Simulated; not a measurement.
**GaH₄+ (singlet): one geometry, many settings at distance H3–H5 = 2.615 Å**

Aim: run GaH₄+ (singlet) at one geometry under a spread of methods and options, and see what each costs and gives.

Computed with an electronic-structure code, Gaussian basis. Level: the settings change from run to run.

45 further runs of the same task are left out: 24 for a known fault of the program, 16 that didn't finish, 5 set aside as unsound or not needed.

## (1) The system

The geometry derives from a PBE0/def2-TZVP stationary point (not a proven minimum). One bond is set to the value named and the two fragments are kept rigid. No spin-orbit coupling is included. The filled d shell of Ga may be among the frozen orbitals whatever the setting's name suggests; the logs give the count.

5 atoms, charge 1, spin multiplicity 1.

Atoms are counted from 1 here; the program's logs count them from 0.

Bond lengths: Ga1–H2 1.527 Å, Ga1–H4 1.527 Å. Angles: H2–Ga1–H4 169.3°.

## (2) CCSDT(Q)/B/6-31G

in.yaml

```yaml
crystal:
  periodic: [false, false, false]
  atoms:
    - {symbol: Ga, position_ang: [0.000000, 0.025282, -0.055194]}
    - {symbol: H, position_ang: [0.000000, 1.545955, -0.197915]}
    - {symbol: H, position_ang: [0.000000, 0.407804, 2.106890]}
    - {symbol: H, position_ang: [0.000000, -1.495391, -0.197915]}
    - {symbol: H, position_ang: [0.000000, -2.207196, 2.106890]}
basis:
  gaussian: {orbitals: 6-31G}
total_charge: 1
magnetization: {spin_polarized: true, initial_magnetization: 0}
hamiltonian: {xc: {name: PBE}}
correlation: {method: ccsdt_q_b, electrons: outside_noble_gas}
```

Launch:

```bash
dft run in.yaml --threads 1 --pin off --events-out ev --progress --plain --max-ram 2393MiB
```

Standard output (excerpt; [...] marks lines left out):

```text
Functional definition: PBE
  name "PBE"
  cite "Perdew, Burke & Ernzerhof, Phys. Rev. Lett. 77, 3865 (1996) doi:10.1103/PhysRevLett.77.3865"
  parent pbe
[...]
647 factors; integrals over basis functions are off by at most 2.7e-7 eV
[...]
mean field -52411.52530222 eV, -1926.0880290486 hartree, gradient 1.9e-6 eV, S^2 0.852459; 4 other end points of the search recorded, 0 dependent functions left out
14 core orbitals not correlated: weight in the atoms' cores, before any rotation towards them, 0.985 or more for the frozen orbitals, at most 0.003 for the correlated occupied ones
reference -52375.00553727 eV, -1924.7459524410 hartree; 3, 3 occupied and 20, 20 virtual orbitals, 647 factors
second order -1.02865556 eV of doubles, -0.46412562 eV of singles
cycle   1  -1.77835130 eV  change   -2.9e-1 eV  update   6.1e-2
[...]
cycle  29  -2.04609020 eV  change    4.1e-7 eV  update   3.4e-7
perturbative correction -0.00414578 eV, -0.0001523546 hartree
Total energy: -52377.05577325 eV, -1924.8212972235 hartree
```

Wall time 8 s (1 thread of Arm Neoverse V1, shared host).

From the report: ⟨S²⟩ of the determinant 0.852 (pure singlet: 0.00); correlation -2.0502 eV; T1 0.097; largest double amplitude 0.42. The determinant is far from a pure spin state, so its energy mixes those of several spin states (harmless only where they are near-degenerate, as at dissociation). The orbitals are Kohn-Sham ones, so correlation energy and T1 don't compare with those on Hartree-Fock orbitals.

## (3) CASSCF(2,2)/cc-pVDZ

in.yaml: that of step 2 with these lines changed.

```diff
@@ -9,6 +9,4 @@
 basis:
-  gaussian: {orbitals: 6-31G}
+  gaussian: {orbitals: cc-pVDZ}
 total_charge: 1
-magnetization: {spin_polarized: true, initial_magnetization: 0}
-hamiltonian: {xc: {name: PBE}}
-correlation: {method: ccsdt_q_b, electrons: outside_noble_gas}
+correlation: {active_space: {window: {electrons: 2, orbitals: 2}}}
```

Same command.

Standard output:

```text
Functional definition: HF
  name "HF"
  cite "Fock, Z. Phys. 61, 126 (1930) doi:10.1007/BF01340294"
  parent pbe
  exchange = exact_x
  correlation = 0
494 factors; integrals over basis functions are off by at most 1.4e-3 eV
mean field evaluation 1: about -52379.8320 eV, gradient 1.0e1 eV
mean field evaluation 2: about -52379.8414 eV, gradient 1.0e1 eV
mean field evaluation 4: about -52381.0416 eV, gradient 1.3e0 eV
mean field evaluation 8: about -52381.0619 eV, gradient 3.9e-4 eV
mean field evaluation 16: about -52378.6775 eV, gradient 2.3e-1 eV
mean field -52381.06191468 eV, -1924.9685202057 hartree, gradient 2.7e-6 eV, S^2 0.000000; 2 other end points of the search recorded, 0 dependent functions left out
reference -52381.06191468 eV, -1924.9685202057 hartree; 17, 17 occupied and 30, 30 virtual orbitals, 494 factors
state -52384.27843709 eV, -1925.0867252238 hartree
Total energy: -52384.27843709 eV, -1925.0867252238 hartree
```

Wall time 1.4 s (1 thread of Arm Neoverse V1, shared host).

From the report: 4 determinants; active occupations 1.30, 0.70.

## (4) CCSD on RHF/cc-pVDZ

in.yaml: that of step 3 with these lines changed.

```diff
@@ -11,2 +11,4 @@
 total_charge: 1
-correlation: {active_space: {window: {electrons: 2, orbitals: 2}}}
+magnetization: {spin_polarized: false}
+correlation: {method: ccsd, electrons: valence, diis_vectors: 12}
+output: {forces: true}
```

Same command.

Standard output (excerpt; [...] marks lines left out):

```text
Functional definition: HF
  name "HF"
  cite "Fock, Z. Phys. 61, 126 (1930) doi:10.1007/BF01340294"
  parent pbe
[...]
494 factors; integrals over basis functions are off by at most 1.4e-3 eV
[...]
mean field -52381.06191468 eV, -1924.9685202057 hartree, gradient 2.7e-6 eV, S^2 0.000000; 3 other end points of the search recorded, 0 dependent functions left out; unrestricted orbitals would lower it
[...]
determinant -52381.06191468 eV, -1924.9685202057 hartree, with singles and doubles -52386.11687468 eV, -1925.1542865593 hartree
determinant -52378.68004536 eV, -1924.8809881226 hartree, with singles and doubles -52384.08575020 eV, -1925.0796441113 hartree
determinant -52378.65645745 eV, -1924.8801212829 hartree, with singles and doubles -52382.39959570 eV, -1925.0176790764 hartree
[...]
unrestricted determinant -52384.20866988 eV, -1925.0841613261 hartree, S^2 0.9820
[...]
reference -52381.06191468 eV, -1924.9685202057 hartree; 8, 8 occupied and 30, 30 virtual orbitals, 494 factors
second order -3.64844833 eV of doubles, -0.00000000 eV of singles
cycle   1  -3.85159326 eV  change   -9.3e-1 eV  update   1.5e-1
[...]
cycle  18  -5.55257279 eV  change    1.1e-6 eV  update   7.4e-7
WARN: these amplitudes may be one of several solutions (largest doubles amplitude 0.70, level shift 4.08 eV)
[...]
Total energy: -52386.61448748 eV, -1925.1725734921 hartree
Atom 0 at     0.000000     0.025282    -0.055194 Å, force    -0.000000    -0.176228    -0.190572 eV/Å
Atom 1 at     0.000000     1.545955    -0.197915 Å, force     0.000000     0.103462     0.037208 eV/Å
Atom 2 at     0.000000     0.407804     2.106890 Å, force     0.000000    -0.397292     0.135011 eV/Å
Atom 3 at     0.000000    -1.495391    -0.197915 Å, force     0.000000     0.081198    -0.157117 eV/Å
Atom 4 at     0.000000    -2.207196     2.106890 Å, force     0.000000     0.388861     0.175469 eV/Å
Dipole moment:     0.000000     0.022412     0.176863 e Å
```

Run time: 3.8 s. Hardware: 1 thread of Arm Neoverse V1, shared host.

From the report: correlation -5.5526 eV; T1 0.067; largest double amplitude 0.70. The report flags that the cluster equations may have other roots.

## (5) CCSDT on RHF/cc-pVDZ

in.yaml: that of step 4 with these lines changed.

```diff
@@ -12,3 +12,2 @@
 magnetization: {spin_polarized: false}
-correlation: {method: ccsd, electrons: valence, diis_vectors: 12}
-output: {forces: true}
+correlation: {method: ccsdt, electrons: valence}
```

Same command.

Standard output (excerpt; [...] marks lines left out):

```text
Functional definition: HF
  name "HF"
  cite "Fock, Z. Phys. 61, 126 (1930) doi:10.1007/BF01340294"
  parent pbe
[...]
914 factors; integrals over basis functions are off by at most 2.6e-7 eV
[...]
mean field -52381.06200258 eV, -1924.9685234360 hartree, gradient 1.5e-6 eV, S^2 0.000000; 3 other end points of the search recorded, 0 dependent functions left out; unrestricted orbitals would lower it
[...]
determinant -52381.06200258 eV, -1924.9685234360 hartree, with singles and doubles -52386.11697466 eV, -1925.1542902334 hartree
determinant -52378.68012332 eV, -1924.8809909874 hartree, with singles and doubles -52384.08584023 eV, -1925.0796474199 hartree
determinant -52378.65653779 eV, -1924.8801242351 hartree, with singles and doubles -52382.39970504 eV, -1925.0176830945 hartree
[...]
unrestricted determinant -52384.20877730 eV, -1925.0841652738 hartree, S^2 0.9820
9 core orbitals not correlated: weight in the atoms' cores, before any rotation towards them, 1.000 or more for the frozen orbitals, at most 0.000 for the correlated occupied ones
reference -52381.06200258 eV, -1924.9685234360 hartree; 8, 8 occupied and 30, 30 virtual orbitals, 914 factors
second order -3.64851344 eV of doubles, -0.00000000 eV of singles
cycle   1  -3.85161847 eV  change   -9.3e-1 eV  update   1.5e-1
[...]
cycle  24  -5.70763970 eV  change   -1.4e-8 eV  update   1.7e-7
WARN: these amplitudes may be one of several solutions (largest doubles amplitude 0.73, level shift 4.08 eV)
Total energy: -52386.76964228 eV, -1925.1782753260 hartree
```

Run time: 15 s. Hardware: 1 thread of Arm Neoverse V1, shared host.

From the report: correlation -5.7076 eV; T1 0.069; largest double amplitude 0.73. The report flags that the cluster equations may have other roots.

## (6) All runs side by side

Where basis and cores are those of an earlier FCI/cc-pVDZ run (-52386.2147 eV), and the state is the same kind, the miss against it is given. † marks a result that the program doubts.

```csv
level,correlated,functions,energy (eV),from FCI (meV),time
CCSDT(Q)/B/6-31G (on PBE orbitals),outside noble gas,37,-52377.0558,,8 s
"CASSCF(2,2)/cc-pVDZ",,47,-52384.2784,1936.3,1.4 s
CCSD on RHF/cc-pVDZ †,valence,47,-52386.6145,,3.8 s
CCSDT on RHF/cc-pVDZ †,valence,47,-52386.7696,,15 s
```

## (7) Summary of results

```
quantity                         value
    runs                             4
quickest    CASSCF(2,2)/cc-pVDZ, 1.4 s
 slowest  CCSDT on RHF/cc-pVDZ †, 15 s
```

Total energies in different bases, with other cores or another treatment of relativity can't be set against each other. CCSDT on RHF/cc-pVDZ † took 11 times as long as CASSCF(2,2)/cc-pVDZ; the jobs differ in more than the method. Hartree-Fock, CASSCF and CASCI lack dynamic correlation by design.
